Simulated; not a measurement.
# C6H14GeO2: single points with varied inputs, part 2 of 2

Gaussian basis; the settings change from run to run. The steps go on from the part before.

### Step 8. B2PLYP/cc-pVTZ-DK

Set apart from the defaults: charge +1, multiplicity 2.

The input, in.yaml:

```yaml
crystal:
  periodic: [false, false, false]
  atoms:
    - {symbol: C, position_ang: [-0.530884, -2.389265, -2.511563]}
    - {symbol: C, position_ang: [-0.686741, -1.373789, -1.399513]}
    - {symbol: C, position_ang: [-1.837009, -1.707575, -0.470568]}
    - {symbol: O, position_ang: [-0.911572, -0.103366, -2.002083]}
    - {symbol: Ge, position_ang: [-0.468365, 1.490499, -1.370938]}
    - {symbol: O, position_ang: [0.271412, 0.941672, 0.170165]}
    - {symbol: C, position_ang: [0.836658, 1.865252, 1.084271]}
    - {symbol: C, position_ang: [0.082260, 1.781882, 2.396003]}
    - {symbol: C, position_ang: [2.310838, 1.555196, 1.249413]}
    - {symbol: H, position_ang: [0.297048, -2.115353, -3.168131]}
    - {symbol: H, position_ang: [-0.332948, -3.382693, -2.101226]}
    - {symbol: H, position_ang: [-1.442763, -2.436634, -3.112094]}
    - {symbol: H, position_ang: [0.236591, -1.332846, -0.810474]}
    - {symbol: H, position_ang: [-1.902168, -0.973378, 0.334734]}
    - {symbol: H, position_ang: [-1.696604, -2.694345, -0.022043]}
    - {symbol: H, position_ang: [-2.780134, -1.709434, -1.023236]}
    - {symbol: H, position_ang: [0.738618, 2.891035, 0.690408]}
    - {symbol: H, position_ang: [0.149217, 0.769148, 2.801441]}
    - {symbol: H, position_ang: [-0.973011, 2.021792, 2.249792]}
    - {symbol: H, position_ang: [0.496151, 2.478114, 3.129514]}
    - {symbol: H, position_ang: [2.438676, 0.537620, 1.627073]}
    - {symbol: H, position_ang: [2.830406, 1.631426, 0.291961]}
    - {symbol: H, position_ang: [2.779026, 2.248344, 1.952598]}
basis:
  gaussian: {orbitals: cc-pVTZ-DK}
total_charge: 1
magnetization: {spin_polarized: true, initial_magnetization: 1}
hamiltonian: {xc: {name: B2PLYP}}
output: {forces: true}
```

Launch:

```bash
dft run in.yaml --threads 4 --pin off --events-out ev --progress --plain --max-ram 46080MiB --backend cuda --devices 0, --max-vram 37GiB
```

The log of the run, cut to the lines that bear on the results:

```text
Functional definition: B2PLYP
  name "B2PLYP"
  cite "Grimme, J. Chem. Phys. 124, 034108 (2006) doi:10.1063/1.2148954"
  cite "Becke, Phys. Rev. A 38, 3098 (1988) doi:10.1103/PhysRevA.38.3098"
  cite "Lee, Yang & Parr, Phys. Rev. B 37, 785 (1988) doi:10.1103/PhysRevB.37.785"
[...]
2755 factors; integrals over basis functions are off by at most 1.0e-3 eV
[...]
mean field -67623.10407940 eV, -2485.1032383317 hartree, gradient 5.7e-6 eV, S^2 0.773306; 6 other end points of the search recorded, 0 dependent functions left out
17 core orbitals not correlated: weight in the atoms' cores, before any rotation towards them, 1.000 or more for the frozen orbitals, at most 0.000 for the correlated occupied ones
reference -67623.10430267 eV, -2485.1032465367 hartree; 32, 31 occupied and 430, 431 virtual orbitals, 2755 factors
second order -55.78349617 eV of doubles, -0.00000000 eV of singles
[...]
Atom 13 at    -1.902168    -0.973378     0.334734 Å, force    -0.034469    -0.086754     0.008506 eV/Å
Atom 14 at    -1.696604    -2.694345    -0.022043 Å, force     0.037684     0.161096    -0.082207 eV/Å
Atom 15 at    -2.780134    -1.709434    -1.023236 Å, force     0.112590    -0.023689     0.088343 eV/Å
Atom 16 at     0.738618     2.891035     0.690408 Å, force    -0.028775    -0.274597     0.058473 eV/Å
Atom 17 at     0.149217     0.769148     2.801441 Å, force     0.017516     0.144822    -0.035185 eV/Å
Atom 18 at    -0.973011     2.021792     2.249792 Å, force     0.076648    -0.001169     0.091739 eV/Å
Atom 19 at     0.496151     2.478114     3.129514 Å, force    -0.012871    -0.089676    -0.199067 eV/Å
Atom 20 at     2.438676     0.537620     1.627073 Å, force    -0.011537     0.146156    -0.019374 eV/Å
Atom 21 at     2.830406     1.631426     0.291961 Å, force     0.027437     0.005247     0.111659 eV/Å
Atom 22 at     2.779026     2.248344     1.952598 Å, force    -0.147073    -0.082453    -0.121668 eV/Å
Dipole moment:     0.136189     0.627733     0.086349 e Å
```

Wall time 28 s (1 × H100 (card shared with other runs) with 4 threads of AMD EPYC 7R13, shared host); peak host memory 4.2 GiB.

Largest force 3.059 eV/Å, ⟨S²⟩ 0.773.

### Step 9. PBE/6-31G*

Set apart from the defaults: D3(BJ) with three-body dispersion.

in.yaml: that of step 8 with these lines changed.

```diff
@@ -27,6 +27,3 @@
 basis:
-  gaussian: {orbitals: cc-pVTZ-DK}
-total_charge: 1
-magnetization: {spin_polarized: true, initial_magnetization: 1}
-hamiltonian: {xc: {name: B2PLYP}}
-output: {forces: true}
+  gaussian: {orbitals: "6-31G*"}
+hamiltonian: {xc: {name: PBE}, dispersion: d3bjatm}
```

Launch:

```bash
dft run in.yaml --threads 4 --pin off --events-out ev --progress --plain --max-ram 46080MiB --backend cpu
```

The log of the run:

```text
Functional definition: PBE
  name "PBE"
  cite "Perdew, Burke & Ernzerhof, Phys. Rev. Lett. 77, 3865 (1996) doi:10.1103/PhysRevLett.77.3865"
  parent pbe
  parameter kappa = 0.804
  parameter beta = 0.06672455060314922
  exchange = pbe_x(kappa = kappa, mu = beta*pi^2/3)
  correlation = pbe_c(beta = beta)
2251 factors; their error is unknown
mean field evaluation 1: about -67012.1527 eV, gradient 1.0e2 eV
mean field evaluation 2: about -66926.6872 eV, gradient 2.1e2 eV
mean field evaluation 4: about -67034.4319 eV, gradient 1.4e1 eV
mean field evaluation 8: about -67034.8156 eV, gradient 3.0e-1 eV
mean field evaluation 16: about -67034.6818 eV, gradient 3.1e-4 eV
mean field -67034.68177996 eV, -2463.4791176742 hartree, gradient 5.4e-5 eV, S^2 0.000000; 0 other end points of the search recorded, 0 dependent functions left out
reference -67034.68181874 eV, -2463.4791190993 hartree; 49, 49 occupied and 134, 134 virtual orbitals, 2251 factors
Total energy: -67035.24193953 eV, -2463.4997031589 hartree
```

Run time: 2.1 s. Hardware: 4 threads of AMD EPYC 7R13, shared host; peak memory 0.36 GiB.

### Step 10. PBE-QIDH/aug-pcseg-2

This run has charge -1, multiplicity 2.

in.yaml: that of step 9 with these lines changed.

```diff
@@ -27,3 +27,6 @@
 basis:
-  gaussian: {orbitals: "6-31G*"}
-hamiltonian: {xc: {name: PBE}, dispersion: d3bjatm}
+  gaussian: {orbitals: aug-pcseg-2}
+total_charge: -1
+magnetization: {spin_polarized: true, initial_magnetization: 1}
+hamiltonian: {xc: {name: PBE-QIDH}}
+output: {forces: true}
```

Launch:

```bash
dft run in.yaml --threads 4 --pin off --events-out ev --progress --plain --max-ram 46080MiB --backend cuda --devices 0, --max-vram 37GiB
```

The log of the run, cut to the lines that bear on the results:

```text
Functional definition: PBE-QIDH
  name "PBE-QIDH"
  cite "Brémond, Sancho-García, Pérez-Jiménez & Adamo, J. Chem. Phys. 141, 031101 (2014) doi:10.1063/1.4890314"
  cite "Perdew, Burke & Ernzerhof, Phys. Rev. Lett. 77, 3865 (1996) doi:10.1103/PhysRevLett.77.3865"
[...]
4473 factors; integrals over basis functions are off by at most 1.1e-3 eV
[...]
mean field -67021.03281273 eV, -2462.9775273802 hartree, gradient 9.9e-6 eV, S^2 0.761973; 6 other end points of the search recorded, 0 dependent functions left out
17 core orbitals not correlated: weight in the atoms' cores, before any rotation towards them, 1.000 or more for the frozen orbitals, at most 0.000 for the correlated occupied ones
reference -67021.03285819 eV, -2462.9775290507 hartree; 33, 32 occupied and 699, 700 virtual orbitals, 4473 factors
second order -52.81042504 eV of doubles, -0.00000000 eV of singles
[...]
Atom 13 at    -1.902168    -0.973378     0.334734 Å, force     0.034425    -0.078173    -0.214572 eV/Å
Atom 14 at    -1.696604    -2.694345    -0.022043 Å, force    -0.026982     0.052396    -0.023233 eV/Å
Atom 15 at    -2.780134    -1.709434    -1.023236 Å, force     0.158197     0.036248     0.064987 eV/Å
Atom 16 at     0.738618     2.891035     0.690408 Å, force     0.014916    -0.165259     0.063696 eV/Å
Atom 17 at     0.149217     0.769148     2.801441 Å, force     0.011612     0.134031    -0.081076 eV/Å
Atom 18 at    -0.973011     2.021792     2.249792 Å, force     0.211399    -0.056545    -0.052317 eV/Å
Atom 19 at     0.496151     2.478114     3.129514 Å, force    -0.038126    -0.063625    -0.034109 eV/Å
Atom 20 at     2.438676     0.537620     1.627073 Å, force    -0.050534     0.134967    -0.050742 eV/Å
Atom 21 at     2.830406     1.631426     0.291961 Å, force    -0.174522    -0.018095     0.146960 eV/Å
Atom 22 at     2.779026     2.248344     1.952598 Å, force    -0.018331    -0.067094    -0.045078 eV/Å
Dipole moment:     0.260442    -0.804288     0.849669 e Å
```

It took 37 s on 1 × H100 (card shared with other runs) with 4 threads of AMD EPYC 7R13, shared host; peak host memory 13 GiB.

Largest force 2.097 eV/Å, ⟨S²⟩ 0.762.

### Step 11. All runs side by side

| level | charge | multiplicity | geometry | functions | energy (eV) | time |
| --- | --- | --- | --- | --- | --- | --- |
| PBE0-DH/def2-SVP | 0 | 1 | relaxed | 214 | -67026.520 | 54 s |
| B2PLYP/aug-cc-pVTZ | 0 | 1 | relaxed | 749 | -67050.623 | 27 s |
| PBEsol/def2-mTZVP | 0 | 1 | shaken | 240 | -66948.316 | 5.5 s |
| wB97X-V/def2-TZVP | 0 | 3 | shaken | 380 | -67034.219 | 8.1 s |
| B3LYP/ANO-RCC-VTZP | -1 | 2 | relaxed | 479 | -67669.416 | 20 s |
| r2SCAN50/def2-TZVPD | 0 | 1 | relaxed | 482 | -67059.029 | 2.3 s |
| B2PLYP/cc-pVTZ-DK | 1 | 2 | relaxed | 479 | -67638.166 | 28 s |
| PBE/6-31G* | 0 | 1 | relaxed | 183 | -67035.242 | 2.1 s |
| PBE-QIDH/aug-pcseg-2 | -1 | 2 | relaxed | 749 | -67038.636 | 37 s |

### Step 12. Outcome

The summary covers parts 1 to 2.

| quantity | value |
| --- | --- |
| runs | 9 |
| quickest | PBE/6-31G*, 2.1 s |
| slowest | PBE0-DH/def2-SVP, 54 s |
| spread of total energies, same state and geometry | 32.5 eV |
| dipole, same state and geometry | 1.53 to 1.53 D |

In words: PBE0-DH/def2-SVP took 26 times as long as PBE/6-31G*. The jobs differ in tasks and options as well as level. The totals spread over 33 eV; they can't be compared across methods or bases. At the PBE0-D4/def2-TZVP geometry and in the same state, runs without warnings or point charges leave forces up to 0.46 eV/Å (B2PLYP/aug-cc-pVTZ).
